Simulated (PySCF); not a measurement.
# SrS: bond curves at several levels of theory

What are the lowest state that PBE0 finds, the bond length, vibrational wavenumber and bond energy of SrS, and how much do these hang on the method?

The runs use PySCF 2.14.0; Sr def2-SVP with ECP28, S def2-SVP, scalar-relativistic core potentials.

### 1 Input

The job is set up so:

```yaml
atoms: Sr, S
charge: 0
basis: Sr def2-SVP with ECP28, S def2-SVP
Hamiltonian: scalar-relativistic core potentials
basis_functions: 41
electrons_treated: 26
masses_in_u: 87.9056, 31.9721
levels: PBE0, PBE, r²SCAN, r²SCANh, LDA, MN15, LC-ωPBE, HF, MP2, SCS-MP2, CCSD, CCSD(T)
grid: 80 radial by 434 angular points
occupations: held fixed by the projection of orbital angular momentum
dissociation_limit: Sr + S, each in its ground configuration
starting_distance_in_angstrom: 2.695
values_of_2S_to_try: 0, 2
```

After this run come: First curve: PBE0; Higher solutions at PBE0; PBE; r²SCAN; r²SCANh; LDA (local density); MN15 (hybrid meta-GGA); LC-ωPBE; RHF (mean field); MP2 and coupled cluster.

**Question.** What will these runs give? Wanted: for each run, Re; ωe; De; μ.

The runs gave:

Lowest PBE0 solution found, without spin–orbit coupling: ¹Σ⁺ (singlet), closed shell. State 2 has its PBE0 minimum 0.87 eV higher. State 3 has its PBE0 minimum 0.89 eV higher, as a spin-mixed determinant (⟨S²⟩ = 1.00), so this is no gap between pure states. State 4 has its PBE0 minimum 1.36 eV higher. The other levels ran on the lowest alone.

| level | Re (Å) | ωe (cm⁻¹) | De (eV) | μ (D) |
| --- | --- | --- | --- | --- |
| RHF | 2.486 | 413 | 1.43 | -13.19 |
| RHF-MP2 | 2.499 | 371 | 2.66 | n/a |
| RHF-SCS-MP2 | 2.502 | 372 | 2.49 | n/a |
| RHF-CCSD | 2.500 | 379 | 2.27 | n/a |
| RHF-CCSD(T) | 2.529 | 349 | 2.52 | n/a |
| LDA | 2.438 | 406 | 4.45 | -8.92 |
| PBE | 2.464 | 393 | 3.92 | -9.20 |
| r²SCAN | 2.458 | 405 | 3.96 | -10.08 |
| r²SCANh | 2.454 | 409 | 3.81 | -10.40 |
| PBE0 | 2.449 | 409 | 3.60 | -10.37 |
| MN15 | 2.442 | 408 | 3.17 | -10.53 |
| LC-ωPBE | 2.435 | 431 | 3.40 | -12.18 |
| measured | 2.4405 | 388.38 | n/a | n/a |

De is counted to Sr + S in their ground configurations. A positive dipole means Sr(−)S(+).

Measured values: Huber and Herzberg, Constants of Diatomic Molecules, 1979.

Differences from the measured constants:

| level | Re (mÅ) | ωe (%) |
| --- | --- | --- |
| RHF | +46 | +6.3 |
| RHF-MP2 | +58 | -4.4 |
| RHF-SCS-MP2 | +61 | -4.3 |
| RHF-CCSD | +60 | -2.5 |
| RHF-CCSD(T) | +89 | -10.1 |
| LDA | -3 | +4.6 |
| PBE | +23 | +1.1 |
| r²SCAN | +17 | +4.2 |
| r²SCANh | +13 | +5.2 |
| PBE0 | +9 | +5.4 |
| MN15 | +1 | +5.1 |
| LC-ωPBE | -6 | +11.0 |

In words: Judged by the measured constants: best bond length MN15 (+1 mÅ), worst RHF-CCSD(T) (+89 mÅ); best wavenumber PBE (+1.1 %), worst LC-ωPBE (+11.0 %). In a basis this small the correlated methods are far from their limit, so the ranking is that of method and basis together. Among the levels with a De in the table, it runs from 1.43 eV (RHF) to 4.45 eV (LDA).

Correlated steps freeze 5 core orbitals. T1 is 0.049 near the minimum (highest on the curve 0.057), which may point to more than one leading configuration. Spin–orbit coupling is left out.

**Sources of the measured values.**

From Huber and Herzberg, Constants of Diatomic Molecules, 1979, for the gas: bond length Re 2.4405 Å; harmonic wavenumber ωe 388.38 cm⁻¹.
